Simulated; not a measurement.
# As2H (quartet): PBE, BLYP, r2SCAN, B97M-V, PBE0, B3LYP, wB97M-V, B2PLYP over vertical spin and charge gaps, def2-QZVPP, part 2 of 3

Gaussian basis; def2-QZVPP, all electrons in the functionals, frozen cores in the correlation of double hybrids and RPA.

### 14 B97M-V, charge 0, quartet

Input file in.yaml:

```yaml
crystal:
  periodic: [false, false, false]
  atoms:
    - {symbol: As, position_ang: [0.000000, -0.525099, 0.802993]}
    - {symbol: As, position_ang: [0.000000, -0.477272, -1.687686]}
    - {symbol: H, position_ang: [0.000000, 1.002371, 0.884693]}
basis:
  gaussian: {orbitals: "def2-QZVPP.json"}
magnetization: {spin_polarized: true, initial_magnetization: 3}
hamiltonian: {xc: {name: B97M-V}}
```

Launch:

```
dft run in.yaml --threads 1 --pin off --events-out ev --progress --plain --max-ram 2393MiB
```

Log, cut to the lines that bear on the results:

```text
Functional definition: B97M-V
  name "B97M-V"
  cite "Mardirossian & Head-Gordon, J. Chem. Phys. 142, 074111 (2015) doi:10.1063/1.4907719"
  cite "Becke, J. Chem. Phys. 107, 8554 (1997) doi:10.1063/1.475007"
  cite "Vydrov & Van Voorhis, J. Chem. Phys. 133, 244103 (2010) doi:10.1063/1.3521275"
  # Of w^i u^j: cxij and so on, Table III.
[...]
  gx(w, u) = cx00 + cx01*u + cx02*u^2 + (cx10 + cx11*u)*w
[...]
      + integral(e_c_pw_mod_opposite_spin*gos(b97_w_opposite, b97_u_opposite)) + vv10(b, c)
1040 factors; their error is unknown
[...]
mean field -121676.92773077 eV, -4471.5446185218 hartree, gradient 8.1e-5 eV, S^2 3.761455; 0 other end points of the search recorded, 0 dependent functions left out
reference -121676.92778080 eV, -4471.5446203606 hartree; 35, 32 occupied and 173, 176 virtual orbitals, 1040 factors
Total energy: -121676.92778080 eV, -4471.5446203606 hartree
```

Run time: 33 s. Hardware: 1 thread of Arm Neoverse V2, shared host; peak memory 0.37 GiB.

From the report: ⟨S²⟩ of the determinant 3.761 (pure quartet: 3.75).

### 15 B97M-V, charge 0, sextet

in.yaml, as its differences from that of step 14:

```diff
@@ -8,3 +8,3 @@
   gaussian: {orbitals: "def2-QZVPP.json"}
-magnetization: {spin_polarized: true, initial_magnetization: 3}
+magnetization: {spin_polarized: true, initial_magnetization: 5}
 hamiltonian: {xc: {name: B97M-V}}
```

Same command.

Log, cut to the lines that bear on the results:

```text
Functional definition: B97M-V
  name "B97M-V"
  cite "Mardirossian & Head-Gordon, J. Chem. Phys. 142, 074111 (2015) doi:10.1063/1.4907719"
  cite "Becke, J. Chem. Phys. 107, 8554 (1997) doi:10.1063/1.475007"
  cite "Vydrov & Van Voorhis, J. Chem. Phys. 133, 244103 (2010) doi:10.1063/1.3521275"
  # Of w^i u^j: cxij and so on, Table III.
[...]
  gx(w, u) = cx00 + cx01*u + cx02*u^2 + (cx10 + cx11*u)*w
[...]
      + integral(e_c_pw_mod_opposite_spin*gos(b97_w_opposite, b97_u_opposite)) + vv10(b, c)
1040 factors; their error is unknown
[...]
mean field -121673.03621170 eV, -4471.4016078338 hartree, gradient 3.3e-5 eV, S^2 8.757623; 0 other end points of the search recorded, 0 dependent functions left out
reference -121673.03626248 eV, -4471.4016097000 hartree; 36, 31 occupied and 172, 177 virtual orbitals, 1040 factors
Total energy: -121673.03626248 eV, -4471.4016097000 hartree
```

Wall time 34 s (1 thread of Arm Neoverse V2, shared host); peak memory 0.37 GiB.

From the report: ⟨S²⟩ of the determinant 8.758 (pure sextet: 8.75).

From charge 0, quartet: +3.892 eV.

### 16 B97M-V, charge 1, triplet

in.yaml, as its differences from that of step 15:

```diff
@@ -8,3 +8,4 @@
   gaussian: {orbitals: "def2-QZVPP.json"}
-magnetization: {spin_polarized: true, initial_magnetization: 5}
+total_charge: 1
+magnetization: {spin_polarized: true, initial_magnetization: 2}
 hamiltonian: {xc: {name: B97M-V}}
```

Launched as before.

Log, cut to the lines that bear on the results:

```text
Functional definition: B97M-V
  name "B97M-V"
  cite "Mardirossian & Head-Gordon, J. Chem. Phys. 142, 074111 (2015) doi:10.1063/1.4907719"
  cite "Becke, J. Chem. Phys. 107, 8554 (1997) doi:10.1063/1.475007"
  cite "Vydrov & Van Voorhis, J. Chem. Phys. 133, 244103 (2010) doi:10.1063/1.3521275"
  # Of w^i u^j: cxij and so on, Table III.
[...]
  gx(w, u) = cx00 + cx01*u + cx02*u^2 + (cx10 + cx11*u)*w
[...]
      + integral(e_c_pw_mod_opposite_spin*gos(b97_w_opposite, b97_u_opposite)) + vv10(b, c)
1040 factors; their error is unknown
[...]
mean field -121668.93192754 eV, -4471.2507781730 hartree, gradient 2.0e-5 eV, S^2 2.006619; 10 other end points of the search recorded, 0 dependent functions left out
reference -121668.93198310 eV, -4471.2507802147 hartree; 34, 32 occupied and 174, 176 virtual orbitals, 1040 factors
Total energy: -121668.93198310 eV, -4471.2507802147 hartree
```

Run time: 3.6 min. Hardware: 1 thread of Arm Neoverse V2, shared host; peak memory 0.65 GiB.

From the report: ⟨S²⟩ of the determinant 2.007 (pure triplet: 2.00).

From charge 0, quartet: +7.996 eV.

### 17 B97M-V, charge 1, quintet

in.yaml, as its differences from that of step 16:

```diff
@@ -9,3 +9,3 @@
 total_charge: 1
-magnetization: {spin_polarized: true, initial_magnetization: 2}
+magnetization: {spin_polarized: true, initial_magnetization: 4}
 hamiltonian: {xc: {name: B97M-V}}
```

The command is unchanged.

Log, cut to the lines that bear on the results:

```text
Functional definition: B97M-V
  name "B97M-V"
  cite "Mardirossian & Head-Gordon, J. Chem. Phys. 142, 074111 (2015) doi:10.1063/1.4907719"
  cite "Becke, J. Chem. Phys. 107, 8554 (1997) doi:10.1063/1.475007"
  cite "Vydrov & Van Voorhis, J. Chem. Phys. 133, 244103 (2010) doi:10.1063/1.3521275"
  # Of w^i u^j: cxij and so on, Table III.
[...]
  gx(w, u) = cx00 + cx01*u + cx02*u^2 + (cx10 + cx11*u)*w
[...]
      + integral(e_c_pw_mod_opposite_spin*gos(b97_w_opposite, b97_u_opposite)) + vv10(b, c)
1040 factors; their error is unknown
[...]
mean field -121667.59192501 eV, -4471.2015339884 hartree, gradient 2.5e-5 eV, S^2 6.007455; 0 other end points of the search recorded, 0 dependent functions left out
reference -121667.59198396 eV, -4471.2015361549 hartree; 35, 31 occupied and 173, 177 virtual orbitals, 1040 factors
Total energy: -121667.59198396 eV, -4471.2015361549 hartree
```

Run time: 35 s. Hardware: 1 thread of Arm Neoverse V2, shared host; peak memory 0.37 GiB.

From the report: ⟨S²⟩ of the determinant 6.007 (pure quintet: 6.00).

From charge 0, quartet: +9.336 eV.

### 18 PBE0, charge 0, quartet

in.yaml, as its differences from that of step 17:

```diff
@@ -8,4 +8,4 @@
   gaussian: {orbitals: "def2-QZVPP.json"}
-total_charge: 1
-magnetization: {spin_polarized: true, initial_magnetization: 4}
-hamiltonian: {xc: {name: B97M-V}}
+magnetization: {spin_polarized: true, initial_magnetization: 3}
+hamiltonian: {xc: {name: PBE0}}
+output: {orbitals: {seedname: orbitals}}
```

Same command.

Log, cut to the lines that bear on the results:

```text
Functional definition: PBE0
  name "PBE0"
  cite "Adamo & Barone, J. Chem. Phys. 110, 6158 (1999) doi:10.1063/1.478522"
  cite "Perdew, Burke & Ernzerhof, Phys. Rev. Lett. 77, 3865 (1996) doi:10.1103/PhysRevLett.77.3865"
  parent pbe
[...]
1178 factors; their error is unknown
[...]
mean field -121684.93409331 eV, -4471.8388469185 hartree, gradient 1.6e-5 eV, S^2 3.760123; 1 other end points of the search recorded, 0 dependent functions left out
reference -121684.93411894 eV, -4471.8388478603 hartree; 35, 32 occupied and 173, 176 virtual orbitals, 1178 factors
Total energy: -121684.93411894 eV, -4471.8388478603 hartree
```

Wall time 17 s (1 thread of Arm Neoverse V2, shared host); peak memory 0.61 GiB.

From the report: ⟨S²⟩ of the determinant 3.760 (pure quartet: 3.75).

### 19 PBE0, charge 0, sextet

in.yaml, as its differences from that of step 18:

```diff
@@ -8,3 +8,3 @@
   gaussian: {orbitals: "def2-QZVPP.json"}
-magnetization: {spin_polarized: true, initial_magnetization: 3}
+magnetization: {spin_polarized: true, initial_magnetization: 5}
 hamiltonian: {xc: {name: PBE0}}
```

The command is unchanged.

Log, cut to the lines that bear on the results:

```text
Functional definition: PBE0
  name "PBE0"
  cite "Adamo & Barone, J. Chem. Phys. 110, 6158 (1999) doi:10.1063/1.478522"
  cite "Perdew, Burke & Ernzerhof, Phys. Rev. Lett. 77, 3865 (1996) doi:10.1103/PhysRevLett.77.3865"
  parent pbe
[...]
1178 factors; their error is unknown
[...]
mean field -121681.11474811 eV, -4471.6984885711 hartree, gradient 4.6e-5 eV, S^2 8.755757; 0 other end points of the search recorded, 0 dependent functions left out
reference -121681.11477451 eV, -4471.6984895413 hartree; 36, 31 occupied and 172, 177 virtual orbitals, 1178 factors
Total energy: -121681.11477451 eV, -4471.6984895413 hartree
```

Wall time 16 s (1 thread of Arm Neoverse V2, shared host); peak memory 0.61 GiB.

From the report: ⟨S²⟩ of the determinant 8.756 (pure sextet: 8.75).

From charge 0, quartet: +3.819 eV.

### 20 PBE0, charge 1, triplet

in.yaml, as its differences from that of step 19:

```diff
@@ -8,3 +8,4 @@
   gaussian: {orbitals: "def2-QZVPP.json"}
-magnetization: {spin_polarized: true, initial_magnetization: 5}
+total_charge: 1
+magnetization: {spin_polarized: true, initial_magnetization: 2}
 hamiltonian: {xc: {name: PBE0}}
```

Launched as before.

Log, cut to the lines that bear on the results:

```text
Functional definition: PBE0
  name "PBE0"
  cite "Adamo & Barone, J. Chem. Phys. 110, 6158 (1999) doi:10.1063/1.478522"
  cite "Perdew, Burke & Ernzerhof, Phys. Rev. Lett. 77, 3865 (1996) doi:10.1103/PhysRevLett.77.3865"
  parent pbe
[...]
1178 factors; their error is unknown
[...]
mean field -121676.78730055 eV, -4471.5394578067 hartree, gradient 1.4e-5 eV, S^2 2.006003; 3 other end points of the search recorded, 0 dependent functions left out
reference -121676.78732982 eV, -4471.5394588821 hartree; 34, 32 occupied and 174, 176 virtual orbitals, 1178 factors
Total energy: -121676.78732982 eV, -4471.5394588821 hartree
```

It took 26 s on 1 thread of Arm Neoverse V2, shared host; peak memory 0.59 GiB.

From the report: ⟨S²⟩ of the determinant 2.006 (pure triplet: 2.00).

From charge 0, quartet: +8.147 eV.

### 21 PBE0, charge 1, quintet

in.yaml, as its differences from that of step 20:

```diff
@@ -9,3 +9,3 @@
 total_charge: 1
-magnetization: {spin_polarized: true, initial_magnetization: 2}
+magnetization: {spin_polarized: true, initial_magnetization: 4}
 hamiltonian: {xc: {name: PBE0}}
```

The command is unchanged.

Log, cut to the lines that bear on the results:

```text
Functional definition: PBE0
  name "PBE0"
  cite "Adamo & Barone, J. Chem. Phys. 110, 6158 (1999) doi:10.1063/1.478522"
  cite "Perdew, Burke & Ernzerhof, Phys. Rev. Lett. 77, 3865 (1996) doi:10.1103/PhysRevLett.77.3865"
  parent pbe
[...]
1178 factors; their error is unknown
[...]
mean field -121675.55993850 eV, -4471.4943530831 hartree, gradient 7.3e-5 eV, S^2 6.008794; 0 other end points of the search recorded, 0 dependent functions left out
reference -121675.55997041 eV, -4471.4943542560 hartree; 35, 31 occupied and 173, 177 virtual orbitals, 1178 factors
Total energy: -121675.55997041 eV, -4471.4943542560 hartree
```

Run time: 16 s. Hardware: 1 thread of Arm Neoverse V2, shared host; peak memory 0.61 GiB.

From the report: ⟨S²⟩ of the determinant 6.009 (pure quintet: 6.00).

From charge 0, quartet: +9.374 eV.

### 22 B3LYP, charge 0, quartet

in.yaml, as its differences from that of step 21:

```diff
@@ -8,5 +8,3 @@
   gaussian: {orbitals: "def2-QZVPP.json"}
-total_charge: 1
-magnetization: {spin_polarized: true, initial_magnetization: 4}
-hamiltonian: {xc: {name: PBE0}}
-output: {orbitals: {seedname: orbitals}}
+magnetization: {spin_polarized: true, initial_magnetization: 3}
+hamiltonian: {xc: {name: B3LYP}}
```

The command is unchanged.

Log, cut to the lines that bear on the results:

```text
Functional definition: B3LYP
  name "B3LYP"
  cite "Stephens, Devlin, Chabalowski & Frisch, J. Phys. Chem. 98, 11623 (1994) doi:10.1021/j100096a001"
  cite "Becke, Phys. Rev. A 38, 3098 (1988) doi:10.1103/PhysRevA.38.3098"
  cite "Lee, Yang & Parr, Phys. Rev. B 37, 785 (1988) doi:10.1103/PhysRevB.37.785"
  cite "Vosko, Wilk & Nusair, Can. J. Phys. 58, 1200 (1980) doi:10.1139/p80-159"
[...]
1124 factors; their error is unknown
[...]
mean field -121702.05432696 eV, -4472.4680039004 hartree, gradient 5.7e-5 eV, S^2 3.756520; 1 other end points of the search recorded, 0 dependent functions left out
reference -121702.05452591 eV, -4472.4680112120 hartree; 35, 32 occupied and 173, 176 virtual orbitals, 1124 factors
Total energy: -121702.05452591 eV, -4472.4680112120 hartree
```

It took 17 s on 1 thread of Arm Neoverse V2, shared host; peak memory 0.6 GiB.

From the report: ⟨S²⟩ of the determinant 3.757 (pure quartet: 3.75).

### 23 B3LYP, charge 0, sextet

in.yaml, as its differences from that of step 22:

```diff
@@ -8,3 +8,3 @@
   gaussian: {orbitals: "def2-QZVPP.json"}
-magnetization: {spin_polarized: true, initial_magnetization: 3}
+magnetization: {spin_polarized: true, initial_magnetization: 5}
 hamiltonian: {xc: {name: B3LYP}}
```

Same command.

Log, cut to the lines that bear on the results:

```text
Functional definition: B3LYP
  name "B3LYP"
  cite "Stephens, Devlin, Chabalowski & Frisch, J. Phys. Chem. 98, 11623 (1994) doi:10.1021/j100096a001"
  cite "Becke, Phys. Rev. A 38, 3098 (1988) doi:10.1103/PhysRevA.38.3098"
  cite "Lee, Yang & Parr, Phys. Rev. B 37, 785 (1988) doi:10.1103/PhysRevB.37.785"
  cite "Vosko, Wilk & Nusair, Can. J. Phys. 58, 1200 (1980) doi:10.1139/p80-159"
[...]
1124 factors; their error is unknown
[...]
mean field -121698.05106123 eV, -4472.3208865986 hartree, gradient 4.1e-5 eV, S^2 8.753829; 0 other end points of the search recorded, 0 dependent functions left out
reference -121698.05125677 eV, -4472.3208937846 hartree; 36, 31 occupied and 172, 177 virtual orbitals, 1124 factors
Total energy: -121698.05125677 eV, -4472.3208937846 hartree
```

Run time: 15 s. Hardware: 1 thread of Arm Neoverse V2, shared host; peak memory 0.6 GiB.

From the report: ⟨S²⟩ of the determinant 8.754 (pure sextet: 8.75).

From charge 0, quartet: +4.003 eV.

### 24 B3LYP, charge 1, triplet

in.yaml, as its differences from that of step 23:

```diff
@@ -8,3 +8,4 @@
   gaussian: {orbitals: "def2-QZVPP.json"}
-magnetization: {spin_polarized: true, initial_magnetization: 5}
+total_charge: 1
+magnetization: {spin_polarized: true, initial_magnetization: 2}
 hamiltonian: {xc: {name: B3LYP}}
```

Launched as before.

Log, cut to the lines that bear on the results:

```text
Functional definition: B3LYP
  name "B3LYP"
  cite "Stephens, Devlin, Chabalowski & Frisch, J. Phys. Chem. 98, 11623 (1994) doi:10.1021/j100096a001"
  cite "Becke, Phys. Rev. A 38, 3098 (1988) doi:10.1103/PhysRevA.38.3098"
  cite "Lee, Yang & Parr, Phys. Rev. B 37, 785 (1988) doi:10.1103/PhysRevB.37.785"
  cite "Vosko, Wilk & Nusair, Can. J. Phys. 58, 1200 (1980) doi:10.1139/p80-159"
[...]
1124 factors; their error is unknown
[...]
mean field -121694.04698387 eV, -4472.1737394694 hartree, gradient 3.0e-5 eV, S^2 2.003851; 2 other end points of the search recorded, 0 dependent functions left out
reference -121694.04718999 eV, -4472.1737470441 hartree; 34, 32 occupied and 174, 176 virtual orbitals, 1124 factors
Total energy: -121694.04718999 eV, -4472.1737470441 hartree
```

It took 22 s on 1 thread of Arm Neoverse V2, shared host; peak memory 0.58 GiB.

From the report: ⟨S²⟩ of the determinant 2.004 (pure triplet: 2.00).

From charge 0, quartet: +8.007 eV.

### 25 B3LYP, charge 1, quintet

in.yaml, as its differences from that of step 24:

```diff
@@ -9,3 +9,3 @@
 total_charge: 1
-magnetization: {spin_polarized: true, initial_magnetization: 2}
+magnetization: {spin_polarized: true, initial_magnetization: 4}
 hamiltonian: {xc: {name: B3LYP}}
```

The command is unchanged.

Log, cut to the lines that bear on the results:

```text
Functional definition: B3LYP
  name "B3LYP"
  cite "Stephens, Devlin, Chabalowski & Frisch, J. Phys. Chem. 98, 11623 (1994) doi:10.1021/j100096a001"
  cite "Becke, Phys. Rev. A 38, 3098 (1988) doi:10.1103/PhysRevA.38.3098"
  cite "Lee, Yang & Parr, Phys. Rev. B 37, 785 (1988) doi:10.1103/PhysRevB.37.785"
  cite "Vosko, Wilk & Nusair, Can. J. Phys. 58, 1200 (1980) doi:10.1139/p80-159"
[...]
1124 factors; their error is unknown
[...]
mean field -121692.58253605 eV, -4472.1199220046 hartree, gradient 4.6e-5 eV, S^2 6.005433; 0 other end points of the search recorded, 0 dependent functions left out
reference -121692.58274932 eV, -4472.1199298422 hartree; 35, 31 occupied and 173, 177 virtual orbitals, 1124 factors
Total energy: -121692.58274932 eV, -4472.1199298422 hartree
```

Run time: 16 s. Hardware: 1 thread of Arm Neoverse V2, shared host; peak memory 0.6 GiB.

From the report: ⟨S²⟩ of the determinant 6.005 (pure quintet: 6.00).

From charge 0, quartet: +9.472 eV.

(Continued in part 3 of 3.)
